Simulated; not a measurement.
**C₆H₁₁BrN₂: one molecule under many settings**

Aim: run C₆H₁₁BrN₂ under a spread of inputs, and see what each costs and gives.

Computed with an electronic-structure code, Gaussian basis. Level: the settings change from run to run.

### Step 1. The molecule

The structure was relaxed beforehand with r2SCAN-D4/def2-SVP.

20 atoms, charge 0, spin multiplicity 1.

Atoms are counted from 1 here; the program's logs count them from 0.

Bond lengths: C1–C2 1.521 Å, C1–H9 1.100 Å, C1–H10 1.101 Å, C1–H11 1.102 Å, C2–N3 1.462 Å, C2–H12 1.100 Å, C2–H13 1.103 Å, N3–C4 1.386 Å, N3–C8 1.350 Å, C4–C5 1.363 Å, C4–H14 1.087 Å, C5–N6 1.385 Å, C5–H15 1.087 Å, N6–C7 1.450 Å, N6–C8 1.352 Å, C7–H16 1.097 Å, C7–H17 1.100 Å, C7–H18 1.106 Å and more. Angles: C2–C1–H9 109.6°, C2–C1–H10 111.3°, C2–C1–H11 109.4°, H9–C1–H10 108.0°, H9–C1–H11 109.5°, H10–C1–H11 109.0°, C1–C2–N3 112.2°, C1–C2–H12 110.5°, C1–C2–H13 112.1°, N3–C2–H12 106.4°, N3–C2–H13 107.8°, H12–C2–H13 107.5°, C2–N3–C4 125.7°, C2–N3–C8 124.3°, C4–N3–C8 108.5°, N3–C4–C5 107.1°, N3–C4–H14 122.0°, C5–C4–H14 130.9° and more.

### Step 2. r2SCAN/def2-mTZVPP

Set apart from the defaults: charge +1, multiplicity 2, restricted open-shell orbitals, coordinates scaled by 1.05, density fitting with cc-pVTZ-jkfit, rVV10 dispersion, the search for lower states set to light.

in.yaml reads:

```yaml
crystal:
  periodic: [false, false, false]
  atoms:
    - {symbol: C, position_ang: [2.825255, 0.244546, 0.465689]}
    - {symbol: C, position_ang: [1.984050, -0.205952, -0.814748]}
    - {symbol: N, position_ang: [0.516768, -0.499929, -0.471145]}
    - {symbol: C, position_ang: [0.048196, -1.545161, 0.426903]}
    - {symbol: C, position_ang: [-1.355961, -1.340421, 0.615937]}
    - {symbol: N, position_ang: [-1.734854, -0.177285, -0.169959]}
    - {symbol: C, position_ang: [-3.045645, 0.591316, -0.071820]}
    - {symbol: C, position_ang: [-0.558558, 0.386101, -0.731386]}
    - {symbol: H, position_ang: [3.903464, 0.510272, 0.146196]}
    - {symbol: H, position_ang: [2.883547, -0.603648, 1.249465]}
    - {symbol: H, position_ang: [2.325719, 1.169785, 0.948696]}
    - {symbol: H, position_ang: [1.970535, 0.634396, -1.607047]}
    - {symbol: H, position_ang: [2.427409, -1.151373, -1.316352]}
    - {symbol: H, position_ang: [0.747325, -2.348569, 0.836180]}
    - {symbol: H, position_ang: [-2.121013, -1.925896, 1.227476]}
    - {symbol: H, position_ang: [-3.813916, -0.049406, 0.498672]}
    - {symbol: H, position_ang: [-3.453896, 0.825555, -1.126052]}
    - {symbol: H, position_ang: [-2.824590, 1.580547, 0.495118]}
    - {symbol: H, position_ang: [-0.541140, 1.217039, -1.510088]}
    - {symbol: Br, position_ang: [-0.182718, 2.688071, 0.908297]}
basis:
  gaussian: {orbitals: def2-mTZVPP, fitting: {mean_field: cc-pVTZ-jkfit}}
total_charge: 1
magnetization: {spin_polarized: false, initial_magnetization: 1}
hamiltonian: {xc: {name: r2SCAN}, dispersion: rvv10}
scf: {lower_state_search: light}
output: {forces: true}
```

On the command line:

```sh
$ dft run in.yaml --threads 4 --pin off --events-out ev --progress --plain --max-ram 6963MiB
```

Standard output, cut to the lines that bear on the results:

```text
Functional definition: r2SCAN+rVV10
  name "r2SCAN+rVV10"
  cite "Furness, Kaplan, Ning, Perdew & Sun, J. Phys. Chem. Lett. 11, 8208 (2020) doi:10.1021/acs.jpclett.0c02405"
  cite "Furness, Kaplan, Ning, Perdew & Sun, J. Phys. Chem. Lett. 11, 9248 (2020) doi:10.1021/acs.jpclett.0c03077"
  cite "Vydrov & Van Voorhis, J. Chem. Phys. 133, 244103 (2010) doi:10.1063/1.3521275"
  cite "Sabatini, Gorni & de Gironcoli, Phys. Rev. B 87, 041108(R) (2013) doi:10.1103/PhysRevB.87.041108"
  cite "Ning et al., Phys. Rev. B 106, 075422 (2022) doi:10.1103/PhysRevB.106.075422"
  parent "r2scan"
[...]
1169 factors; integrals over basis functions are off by at most 1.6e-1 eV
[...]
mean field -79412.10224462 eV, -2918.3409300337 hartree, gradient 2.0e-6 eV, S^2 0.750000; 9 other end points of the search recorded, 0 dependent functions left out
[...]
reference -79412.10225916 eV, -2918.3409305679 hartree; 48, 47 occupied and 205, 206 virtual orbitals, 1169 factors
Total energy: -79412.10225916 eV, -2918.3409305679 hartree
Atom 0 at     2.825255     0.244546     0.465689 Å, force    -0.184021    -0.030770     0.229002 eV/Å
Atom 1 at     1.984050    -0.205952    -0.814748 Å, force     0.524273     0.109402    -0.482197 eV/Å
Atom 2 at     0.516768    -0.499929    -0.471145 Å, force    -1.658449     0.151133     1.466714 eV/Å
Atom 3 at     0.048196    -1.545161     0.426903 Å, force    -0.683267     1.368311    -1.048006 eV/Å
Atom 4 at    -1.355961    -1.340421     0.615937 Å, force     0.697492     1.149535    -1.189268 eV/Å
Atom 5 at    -1.734854    -0.177285    -0.169959 Å, force     2.043101    -0.267636     0.936696 eV/Å
Atom 6 at    -3.045645     0.591316    -0.071820 Å, force    -0.396194     0.328230     0.069158 eV/Å
Atom 7 at    -0.558558     0.386101    -0.731386 Å, force    -0.150389    -1.858783     0.399546 eV/Å
Atom 8 at     3.903464     0.510272     0.146196 Å, force    -1.755523    -0.429340     0.388345 eV/Å
Atom 9 at     2.883547    -0.603648     1.249465 Å, force    -0.110443     1.308556    -1.257933 eV/Å
Atom 10 at     2.325719     1.169785     0.948696 Å, force     0.842736    -1.453899    -0.774350 eV/Å
Atom 11 at     1.970535     0.634396    -1.607047 Å, force    -0.108967    -1.306440     1.260853 eV/Å
Atom 12 at     2.427409    -1.151373    -1.316352 Å, force    -0.842754     1.436958     0.885945 eV/Å
Atom 13 at     0.747325    -2.348569     0.836180 Å, force    -1.168445     1.380015    -0.725272 eV/Å
Atom 14 at    -2.121013    -1.925896     1.227476 Å, force     1.275882     1.015538    -1.055156 eV/Å
Atom 15 at    -3.813916    -0.049406     0.498672 Å, force     1.343222     0.951889    -0.891662 eV/Å
Atom 16 at    -3.453896     0.825555    -1.126052 Å, force     0.793611    -0.473034     1.617657 eV/Å
Atom 17 at    -2.824590     1.580547     0.495118 Å, force    -0.391832    -1.697659    -0.897587 eV/Å
Atom 18 at    -0.541140     1.217039    -1.510088 Å, force    -0.037620    -1.374219     1.223145 eV/Å
Atom 19 at    -0.182718     2.688071     0.908297 Å, force    -0.032412    -0.307788    -0.155629 eV/Å
Dipole moment:    -0.300051    -1.309799    -0.473611 e Å
```

Run time: 58 s. Hardware: 4 threads of Arm Neoverse V2, shared host; peak memory 0.83 GiB.

Largest force 2.263 eV/Å.

### Step 3. BLYP/cc-pVDZ

Set apart from the defaults: D3(BJ) dispersion, the search for lower states set to light.

in.yaml reads:

```yaml
crystal:
  periodic: [false, false, false]
  atoms:
    - {symbol: C, position_ang: [2.690719, 0.232901, 0.443513]}
    - {symbol: C, position_ang: [1.889571, -0.196145, -0.775951]}
    - {symbol: N, position_ang: [0.492160, -0.476123, -0.448710]}
    - {symbol: C, position_ang: [0.045901, -1.471581, 0.406574]}
    - {symbol: C, position_ang: [-1.291391, -1.276591, 0.586607]}
    - {symbol: N, position_ang: [-1.652242, -0.168843, -0.161866]}
    - {symbol: C, position_ang: [-2.900614, 0.563158, -0.068400]}
    - {symbol: C, position_ang: [-0.531960, 0.367715, -0.696559]}
    - {symbol: H, position_ang: [3.717585, 0.485973, 0.139234]}
    - {symbol: H, position_ang: [2.746235, -0.574903, 1.189967]}
    - {symbol: H, position_ang: [2.214970, 1.114081, 0.903520]}
    - {symbol: H, position_ang: [1.876700, 0.604187, -1.530521]}
    - {symbol: H, position_ang: [2.311818, -1.096546, -1.253668]}
    - {symbol: H, position_ang: [0.711738, -2.236732, 0.796362]}
    - {symbol: H, position_ang: [-2.020012, -1.834186, 1.169025]}
    - {symbol: H, position_ang: [-3.632301, -0.047054, 0.474925]}
    - {symbol: H, position_ang: [-3.289424, 0.786243, -1.072430]}
    - {symbol: H, position_ang: [-2.690085, 1.505283, 0.471541]}
    - {symbol: H, position_ang: [-0.515371, 1.159085, -1.438179]}
    - {symbol: Br, position_ang: [-0.174017, 2.560067, 0.865045]}
basis:
  gaussian: {orbitals: cc-pVDZ}
hamiltonian: {xc: {name: BLYP}, dispersion: d3bj}
scf: {lower_state_search: light}
output: {forces: true}
```

Same command.

Standard output, cut to the lines that bear on the results:

```text
Functional definition: BLYP
  name "BLYP"
  cite "Becke, Phys. Rev. A 38, 3098 (1988) doi:10.1103/PhysRevA.38.3098"
  cite "Lee, Yang & Parr, Phys. Rev. B 37, 785 (1988) doi:10.1103/PhysRevB.37.785"
[...]
2474 factors; their error is unknown
[...]
mean field -79423.38123350 eV, -2918.7554252298 hartree, gradient 5.0e-5 eV, S^2 0.000000; 0 other end points of the search recorded, 0 dependent functions left out
[...]
reference -79423.38162703 eV, -2918.7554396918 hartree; 48, 48 occupied and 146, 146 virtual orbitals, 2474 factors
Total energy: -79424.57688671 eV, -2918.7993646748 hartree
Atom 0 at     2.690719     0.232901     0.443513 Å, force     0.077359     0.092551     0.163335 eV/Å
Atom 1 at     1.889571    -0.196145    -0.775951 Å, force     0.135787    -0.004569    -0.252215 eV/Å
Atom 2 at     0.492160    -0.476123    -0.448710 Å, force     0.360471    -0.116904    -0.164730 eV/Å
[...]
Atom 10 at     2.214970     1.114081     0.903520 Å, force    -0.083894     0.163907     0.097285 eV/Å
Atom 11 at     1.876700     0.604187    -1.530521 Å, force     0.006120     0.144945    -0.131507 eV/Å
Atom 12 at     2.311818    -1.096546    -1.253668 Å, force     0.084308    -0.174364    -0.083031 eV/Å
Atom 13 at     0.711738    -2.236732     0.796362 Å, force     0.073214    -0.085858     0.047666 eV/Å
Atom 14 at    -2.020012    -1.834186     1.169025 Å, force    -0.084317    -0.067605     0.076201 eV/Å
Atom 15 at    -3.632301    -0.047054     0.474925 Å, force    -0.174084    -0.126667     0.109264 eV/Å
Atom 16 at    -3.289424     0.786243    -1.072430 Å, force    -0.085640     0.061251    -0.212808 eV/Å
Atom 17 at    -2.690085     1.505283     0.471541 Å, force     0.019068     0.185604     0.090553 eV/Å
Atom 18 at    -0.515371     1.159085    -1.438179 Å, force    -0.003006     0.039465    -0.060685 eV/Å
Atom 19 at    -0.174017     2.560067     0.865045 Å, force     0.035712     0.168818     0.098981 eV/Å
Dipole moment:    -0.192016    -1.473636    -0.661802 e Å
```

Run time: 3.9 s. Hardware: 4 threads of Arm Neoverse V2, shared host.

Largest force 0.832 eV/Å, dipole 7.81 D.

### Step 4. wB97M-V/6-31G

Options: charge -1, multiplicity 2, restricted open-shell orbitals, atoms shaken by 0.03 Å.

in.yaml reads:

```yaml
crystal:
  periodic: [false, false, false]
  atoms:
    - {symbol: C, position_ang: [2.662208, 0.209613, 0.429089]}
    - {symbol: C, position_ang: [1.872393, -0.209325, -0.793638]}
    - {symbol: N, position_ang: [0.480048, -0.507983, -0.472555]}
    - {symbol: C, position_ang: [0.041928, -1.417832, 0.394519]}
    - {symbol: C, position_ang: [-1.294298, -1.249519, 0.562927]}
    - {symbol: N, position_ang: [-1.646112, -0.193433, -0.162043]}
    - {symbol: C, position_ang: [-2.890974, 0.556907, -0.070612]}
    - {symbol: C, position_ang: [-0.530399, 0.450942, -0.652874]}
    - {symbol: H, position_ang: [3.761203, 0.457198, 0.117583]}
    - {symbol: H, position_ang: [2.732077, -0.568874, 1.187575]}
    - {symbol: H, position_ang: [2.220379, 1.109014, 0.917196]}
    - {symbol: H, position_ang: [1.843022, 0.557711, -1.526867]}
    - {symbol: H, position_ang: [2.290321, -1.137847, -1.261928]}
    - {symbol: H, position_ang: [0.719238, -2.227149, 0.817652]}
    - {symbol: H, position_ang: [-2.018338, -1.791792, 1.138383]}
    - {symbol: H, position_ang: [-3.660685, -0.035211, 0.487323]}
    - {symbol: H, position_ang: [-3.317865, 0.785356, -1.151570]}
    - {symbol: H, position_ang: [-2.670401, 1.481756, 0.469235]}
    - {symbol: H, position_ang: [-0.488997, 1.143671, -1.424325]}
    - {symbol: Br, position_ang: [-0.156604, 2.581457, 0.834684]}
basis:
  gaussian: {orbitals: 6-31G}
total_charge: -1
magnetization: {spin_polarized: false, initial_magnetization: 1}
hamiltonian: {xc: {name: wB97M-V}}
scf: {omitted_lower_state_checks: [starts]}
output: {forces: true}
```

Same command.

Standard output, cut to the lines that bear on the results:

```text
Functional definition: wB97M-V
  name "wB97M-V"
  cite "Mardirossian & Head-Gordon, J. Chem. Phys. 144, 214110 (2016) doi:10.1063/1.4952647"
  cite "Becke, J. Chem. Phys. 107, 8554 (1997) doi:10.1063/1.475007"
  cite "Vydrov & Van Voorhis, J. Chem. Phys. 133, 244103 (2010) doi:10.1063/1.3521275"
  # Of w^i u^j: cxij and so on, Table III.
[...]
  gx(w, u) = 1 - cx + cx01*u + cx10*w
  gss(w, u) = css00 + css04*u^4 + css10*w + css20*w^2 + css43*w^4*u^3
  gos(w, u) = cos00 + cos10*w + (cos20 + cos21*u)*w^2 + (cos60 + cos61*u)*w^6
[...]
      + integral(e_c_pw_mod_opposite_spin*gos(b97_w_opposite, b97_u_opposite)) + vv10(b, c)
[...]
1641 factors; integrals over basis functions are off by at most 5.2e-4 eV
494 factors; integrals over basis functions are off by at most 3.9e-6 eV
[...]
Atom 11 at     1.843022     0.557711    -1.526867 Å, force     0.135244     0.875243    -0.797963 eV/Å
Atom 12 at     2.290321    -1.137847    -1.261928 Å, force     0.106892     0.566471     0.214954 eV/Å
Atom 13 at     0.719238    -2.227149     0.817652 Å, force    -1.099539     1.217963    -0.681542 eV/Å
Atom 14 at    -2.018338    -1.791792     1.138383 Å, force    -0.007175    -0.256608     0.184242 eV/Å
Atom 15 at    -3.660685    -0.035211     0.487323 Å, force     0.536605     0.341240    -0.432772 eV/Å
Atom 16 at    -3.317865     0.785356    -1.151570 Å, force     0.792931    -0.300096     1.923044 eV/Å
Atom 17 at    -2.670401     1.481756     0.469235 Å, force    -0.241619     0.312771    -0.156819 eV/Å
Atom 18 at    -0.488997     1.143671    -1.424325 Å, force    -0.306709     0.831644    -1.526468 eV/Å
Atom 19 at    -0.156604     2.581457     0.834684 Å, force     0.281483     1.608202     1.146191 eV/Å
Dipole moment:    -0.004880    -1.214982    -0.406592 e Å
Checks for a lower state left out: starts
```

It took 27 s on 4 threads of Arm Neoverse V2, shared host; peak memory 0.99 GiB.

Largest force 5.256 eV/Å.

### Step 5. r2SCAN50/cc-pVDZ

Set apart from the defaults: coordinates scaled by 1.05, a point charge of -1.00 e beside it, relativity set to scalar.

in.yaml reads:

```yaml
crystal:
  periodic: [false, false, false]
  atoms:
    - {symbol: C, position_ang: [2.825255, 0.244546, 0.465689]}
    - {symbol: C, position_ang: [1.984050, -0.205952, -0.814748]}
    - {symbol: N, position_ang: [0.516768, -0.499929, -0.471145]}
    - {symbol: C, position_ang: [0.048196, -1.545161, 0.426903]}
    - {symbol: C, position_ang: [-1.355961, -1.340421, 0.615937]}
    - {symbol: N, position_ang: [-1.734854, -0.177285, -0.169959]}
    - {symbol: C, position_ang: [-3.045645, 0.591316, -0.071820]}
    - {symbol: C, position_ang: [-0.558558, 0.386101, -0.731386]}
    - {symbol: H, position_ang: [3.903464, 0.510272, 0.146196]}
    - {symbol: H, position_ang: [2.883547, -0.603648, 1.249465]}
    - {symbol: H, position_ang: [2.325719, 1.169785, 0.948696]}
    - {symbol: H, position_ang: [1.970535, 0.634396, -1.607047]}
    - {symbol: H, position_ang: [2.427409, -1.151373, -1.316352]}
    - {symbol: H, position_ang: [0.747325, -2.348569, 0.836180]}
    - {symbol: H, position_ang: [-2.121013, -1.925896, 1.227476]}
    - {symbol: H, position_ang: [-3.813916, -0.049406, 0.498672]}
    - {symbol: H, position_ang: [-3.453896, 0.825555, -1.126052]}
    - {symbol: H, position_ang: [-2.824590, 1.580547, 0.495118]}
    - {symbol: H, position_ang: [-0.541140, 1.217039, -1.510088]}
    - {symbol: Br, position_ang: [-0.182718, 2.688071, 0.908297]}
basis:
  gaussian: {orbitals: cc-pVDZ, point_charges: [{charge: -1.00, position_ang: [6.580, -0.150, 0.104]}]}
hamiltonian: {xc: {name: r2SCAN50}, pseudopotentials: {relativity: scalar}}
output: {forces: true}
```

The command is unchanged.

Standard output, cut to the lines that bear on the results:

```text
Functional definition: r2SCAN50
  name "r2SCAN50"
  cite "Bursch, Neugebauer, Ehlert & Grimme, J. Chem. Phys. 156, 134105 (2022) doi:10.1063/5.0086040"
  cite "Furness, Kaplan, Ning, Perdew & Sun, J. Phys. Chem. Lett. 11, 8208 (2020) doi:10.1021/acs.jpclett.0c02405"
  cite "Furness, Kaplan, Ning, Perdew & Sun, J. Phys. Chem. Lett. 11, 9248 (2020) doi:10.1021/acs.jpclett.0c03077"
  parent r2scan
[...]
1852 factors; integrals over basis functions are off by at most 1.1e-3 eV
[...]
mean field -80092.94129059 eV, -2943.3613034836 hartree, gradient 3.4e-5 eV, S^2 0.000000; 0 other end points of the search recorded, 0 dependent functions left out
[...]
reference -80092.94129801 eV, -2943.3613037563 hartree; 48, 48 occupied and 146, 146 virtual orbitals, 1852 factors
Total energy: -80092.94129801 eV, -2943.3613037563 hartree
Relativity: scalar
[...]
Atom 10 at     2.325719     1.169785     0.948696 Å, force     0.720815    -1.632092    -0.910142 eV/Å
Atom 11 at     1.970535     0.634396    -1.607047 Å, force    -0.121867    -1.436137     1.434347 eV/Å
Atom 12 at     2.427409    -1.151373    -1.316352 Å, force    -0.881991     1.608296     0.969541 eV/Å
Atom 13 at     0.747325    -2.348569     0.836180 Å, force    -1.268077     1.564038    -0.788007 eV/Å
Atom 14 at    -2.121013    -1.925896     1.227476 Å, force     1.433367     1.139902    -1.165243 eV/Å
Atom 15 at    -3.813916    -0.049406     0.498672 Å, force     1.442132     0.986299    -0.985849 eV/Å
Atom 16 at    -3.453896     0.825555    -1.126052 Å, force     0.823229    -0.516822     1.772431 eV/Å
Atom 17 at    -2.824590     1.580547     0.495118 Å, force    -0.217737    -1.738638    -0.959916 eV/Å
Atom 18 at    -0.541140     1.217039    -1.510088 Å, force     0.014490    -1.480742     1.603080 eV/Å
Atom 19 at    -0.182718     2.688071     0.908297 Å, force    -0.277758    -0.238532    -0.247600 eV/Å
Dipole moment:     0.285561    -1.790471    -0.798483 e Å
```

Wall time 11 s (4 threads of Arm Neoverse V2, shared host).

Largest force 3.139 eV/Å, dipole 9.52 D.

### Step 6. The runs in one table

| level | charge | multiplicity | geometry | functions | energy (eV) | time |
| --- | --- | --- | --- | --- | --- | --- |
| r2SCAN/def2-mTZVPP | 1 | 2 | scaled | 253 | -79412.102 | 58 s |
| BLYP/cc-pVDZ | 0 | 1 | relaxed | 194 | -79424.577 | 3.9 s |
| wB97M-V/6-31G | -1 | 2 | shaken | 123 | -79404.988 | 27 s |
| r2SCAN50/cc-pVDZ | 0 | 1 | scaled, point charge | 194 | -80092.941 | 11 s |

### Step 7. What came out

```
quantity                     value
    runs                         4
quickest       BLYP/cc-pVDZ, 3.9 s
 slowest  r2SCAN/def2-mTZVPP, 58 s
```

The runs differ in state or geometry as well as level, so their energies can't be set against each other. r2SCAN/def2-mTZVPP took 15 times as long as BLYP/cc-pVDZ. The jobs differ in tasks and options as well as level. At the r2SCAN-D4/def2-SVP geometry and in the same state, the sound runs without point charges leave forces up to 0.83 eV/Å (BLYP/cc-pVDZ).
